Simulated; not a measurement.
# AlClH6O2Si2: single points with varied inputs, part 2 of 2

Gaussian basis; the settings change from run to run.

## Step 9: BHLYP/cc-pVDZ

Set apart from the defaults: atoms shaken by 0.03 Å.

Contents of in.yaml:

```yaml
crystal:
  periodic: [false, false, false]
  atoms:
    - {symbol: Si, position_ang: [-2.485108, -1.096184, 1.242050]}
    - {symbol: O, position_ang: [-1.065683, -0.857276, 0.520873]}
    - {symbol: Al, position_ang: [0.415296, -0.822972, -0.245586]}
    - {symbol: Cl, position_ang: [1.270246, -2.660343, -0.894168]}
    - {symbol: O, position_ang: [1.230919, 0.603070, -0.623550]}
    - {symbol: Si, position_ang: [2.218913, 1.808742, -1.061757]}
    - {symbol: H, position_ang: [-3.159054, 0.194517, 1.450824]}
    - {symbol: H, position_ang: [-3.296856, -2.035082, 0.395252]}
    - {symbol: H, position_ang: [-2.208373, -1.738621, 2.574631]}
    - {symbol: H, position_ang: [3.339258, 1.849205, -0.168008]}
    - {symbol: H, position_ang: [2.639483, 1.633941, -2.425093]}
    - {symbol: H, position_ang: [1.462252, 3.103998, -0.906970]}
basis:
  gaussian: {orbitals: cc-pVDZ}
hamiltonian: {xc: {name: BHLYP}}
output: {forces: true}
```

The run is started by

```sh
dft run in.yaml --threads 4 --pin off --events-out ev --progress --plain --max-ram 11315MiB
```

The program printed, cut to the lines that bear on the results:

```text
Functional definition: BHLYP
  name "BHLYP"
  cite "Becke, J. Chem. Phys. 98, 1372 (1993) doi:10.1063/1.464304"
  cite "Becke, Phys. Rev. A 38, 3098 (1988) doi:10.1103/PhysRevA.38.3098"
  cite "Lee, Yang & Parr, Phys. Rev. B 37, 785 (1988) doi:10.1103/PhysRevB.37.785"
[...]
1252 factors; integrals over basis functions are off by at most 1.1e-3 eV
[...]
mean field -39071.25151161 eV, -1435.8420096062 hartree, gradient 4.9e-5 eV, S^2 0.000000; 0 other end points of the search recorded, 0 dependent functions left out
[...]
reference -39071.25175963 eV, -1435.8420187209 hartree; 40, 40 occupied and 90, 90 virtual orbitals, 1252 factors
Total energy: -39071.25175963 eV, -1435.8420187209 hartree
Atom 0 at    -2.485108    -1.096184     1.242050 Å, force    -1.295473    -0.979429     1.004455 eV/Å
Atom 1 at    -1.065683    -0.857276     0.520873 Å, force     1.262008     0.428807    -0.648077 eV/Å
Atom 2 at     0.415296    -0.822972    -0.245586 Å, force     0.613414    -0.388337    -0.568050 eV/Å
Atom 3 at     1.270246    -2.660343    -0.894168 Å, force    -0.121568     0.288620     0.153312 eV/Å
Atom 4 at     1.230919     0.603070    -0.623550 Å, force    -0.963274    -1.228492     0.469141 eV/Å
Atom 5 at     2.218913     1.808742    -1.061757 Å, force    -0.535627     1.600692     0.114890 eV/Å
Atom 6 at    -3.159054     0.194517     1.450824 Å, force    -0.230851     0.167253    -0.015068 eV/Å
Atom 7 at    -3.296856    -2.035082     0.395252 Å, force     0.006564     0.284186     0.226542 eV/Å
Atom 8 at    -2.208373    -1.738621     2.574631 Å, force    -0.231122     0.137237    -0.237715 eV/Å
Atom 9 at     3.339258     1.849205    -0.168008 Å, force     0.932299     0.015154     0.569820 eV/Å
Atom 10 at     2.639483     1.633941    -2.425093 Å, force     0.328824    -0.074116    -0.908358 eV/Å
Atom 11 at     1.462252     3.103998    -0.906970 Å, force     0.234804    -0.251574    -0.160891 eV/Å
Dipole moment:    -0.074839     0.203692     0.074311 e Å
```

Run time: 2.7 s. Hardware: 4 threads of Arm Neoverse V1, shared host; peak memory 0.32 GiB.

Largest force 1.910 eV/Å, dipole 1.10 D.

## Step 10: B97M-V/def2-SVP

This run has charge +1, multiplicity 2, density fitting with cc-pVTZ-jkfit, high accuracy, the search for lower states set to full.

Contents of in.yaml:

```yaml
crystal:
  periodic: [false, false, false]
  atoms:
    - {symbol: Si, position_ang: [-2.480577, -1.115681, 1.280164]}
    - {symbol: O, position_ang: [-1.064644, -0.839439, 0.527554]}
    - {symbol: Al, position_ang: [0.392473, -0.836550, -0.273902]}
    - {symbol: Cl, position_ang: [1.233309, -2.637137, -0.881881]}
    - {symbol: O, position_ang: [1.184933, 0.590079, -0.594845]}
    - {symbol: Si, position_ang: [2.165495, 1.810256, -1.039496]}
    - {symbol: H, position_ang: [-3.202402, 0.168601, 1.473370]}
    - {symbol: H, position_ang: [-3.323245, -2.026995, 0.462976]}
    - {symbol: H, position_ang: [-2.232693, -1.738570, 2.606679]}
    - {symbol: H, position_ang: [3.345746, 1.860958, -0.137627]}
    - {symbol: H, position_ang: [2.628488, 1.611149, -2.437680]}
    - {symbol: H, position_ang: [1.430118, 3.098330, -0.951112]}
basis:
  gaussian: {orbitals: def2-SVP, fitting: {mean_field: cc-pVTZ-jkfit}}
total_charge: 1
magnetization: {spin_polarized: true, initial_magnetization: 1}
hamiltonian: {xc: {name: B97M-V}}
accuracy: high
scf: {lower_state_search: full}
output: {forces: true}
```

Same command.

The program printed, cut to the lines that bear on the results:

```text
Functional definition: B97M-V
  name "B97M-V"
  cite "Mardirossian & Head-Gordon, J. Chem. Phys. 142, 074111 (2015) doi:10.1063/1.4907719"
  cite "Becke, J. Chem. Phys. 107, 8554 (1997) doi:10.1063/1.475007"
  cite "Vydrov & Van Voorhis, J. Chem. Phys. 133, 244103 (2010) doi:10.1063/1.3521275"
  # Of w^i u^j: cxij and so on, Table III.
[...]
  gx(w, u) = cx00 + cx01*u + cx02*u^2 + (cx10 + cx11*u)*w
  gss(w, u) = css00 + css02*u^2 + css10*w + (css32*w^3 + css42*w^4)*u^2
  gos(w, u) = cos00 + cos01*u + cos03*u^3 + cos10*w + cos32*w^3*u^2
[...]
      + integral(e_c_pw_mod_opposite_spin*gos(b97_w_opposite, b97_u_opposite)) + vv10(b, c)
822 factors; integrals over basis functions are off by at most 1.2e-1 eV
[...]
mean field -39038.89135503 eV, -1434.6527957862 hartree, gradient 1.7e-8 eV, S^2 0.752739; 10 other end points of the search recorded, 0 dependent functions left out
[...]
Atom 2 at     0.392473    -0.836550    -0.273902 Å, force     0.402315    -0.850003    -0.277879 eV/Å
Atom 3 at     1.233309    -2.637137    -0.881881 Å, force    -0.068255     0.151542     0.057213 eV/Å
Atom 4 at     1.184933     0.590079    -0.594845 Å, force    -0.280568    -0.017803     0.007590 eV/Å
Atom 5 at     2.165495     1.810256    -1.039496 Å, force     1.368850     0.334387    -0.016052 eV/Å
Atom 6 at    -3.202402     0.168601     1.473370 Å, force    -0.161814     0.432223    -0.046077 eV/Å
Atom 7 at    -3.323245    -2.026995     0.462976 Å, force    -0.114239     0.116433    -0.286457 eV/Å
Atom 8 at    -2.232693    -1.738570     2.606679 Å, force     0.086241     0.181115     0.079089 eV/Å
Atom 9 at     3.345746     1.860958    -0.137627 Å, force    -0.127203     0.053620     0.133311 eV/Å
Atom 10 at     2.628488     1.611149    -2.437680 Å, force    -0.227795     0.017072    -0.271322 eV/Å
Atom 11 at     1.430118     3.098330    -0.951112 Å, force    -0.331701     0.317188    -0.027283 eV/Å
Dipole moment:    -0.284523     0.539103     0.112830 e Å
```

Run time: 95 s. Hardware: 4 threads of Arm Neoverse V1, shared host; peak memory 1.3 GiB.

Largest force 1.409 eV/Å, ⟨S²⟩ 0.753.

## Step 11: All runs side by side

| level | charge | multiplicity | geometry | functions | energy (eV) | time |
| --- | --- | --- | --- | --- | --- | --- |
| B3LYP/def2-mTZVPP | 0 | 1 | scaled | 181 | -39078.145 | 2.9 s |
| BHLYP/cc-pVTZ | 0 | 1 | shaken | 280 | -39068.610 | 8 s |
| B3LYP/def2-TZVPP | 0 | 1 | relaxed | 314 | -39079.376 | 12 s |
| wB97X/6-31G* | 0 | 1 | relaxed | 118 | -39069.983 | 3.9 s |
| revPBE/cc-pVDZ | -1 | 2 | relaxed | 130 | -39063.350 | 4 s |
| wB97X/def2-SVPD | -1 | 2 | shaken | 193 | -39057.445 | 1.8 min |
| B97/def2-mTZVP | 0 | 1 | relaxed | 154 | -39069.495 | 23 s |
| BHLYP/cc-pVDZ | 0 | 1 | shaken | 130 | -39071.252 | 2.7 s |
| B97M-V/def2-SVP | 1 | 2 | relaxed | 130 | -39038.891 | 95 s |

## Step 12: What came out

This closing draws on all 2 parts.

| quantity | value |
| --- | --- |
| runs | 9 |
| quickest | BHLYP/cc-pVDZ, 2.7 s |
| slowest | wB97X/def2-SVPD, 1.8 min |
| spread of total energies, same state and geometry | 9.9 eV |
| dipole, same state and geometry | 0.94 to 1.19 D |

Run time spans a factor of 40, from BHLYP/cc-pVDZ to wB97X/def2-SVPD. The jobs differ in tasks and options as well as level. Total energies at one charge and spin differ by 10 eV between levels, so only differences within one level mean anything. At the PBE0-D4/def2-TZVP geometry and in the same state, the sound runs without point charges leave forces up to 0.51 eV/Å (wB97X/6-31G*), against 20.4 eV/Å where the atoms were moved.
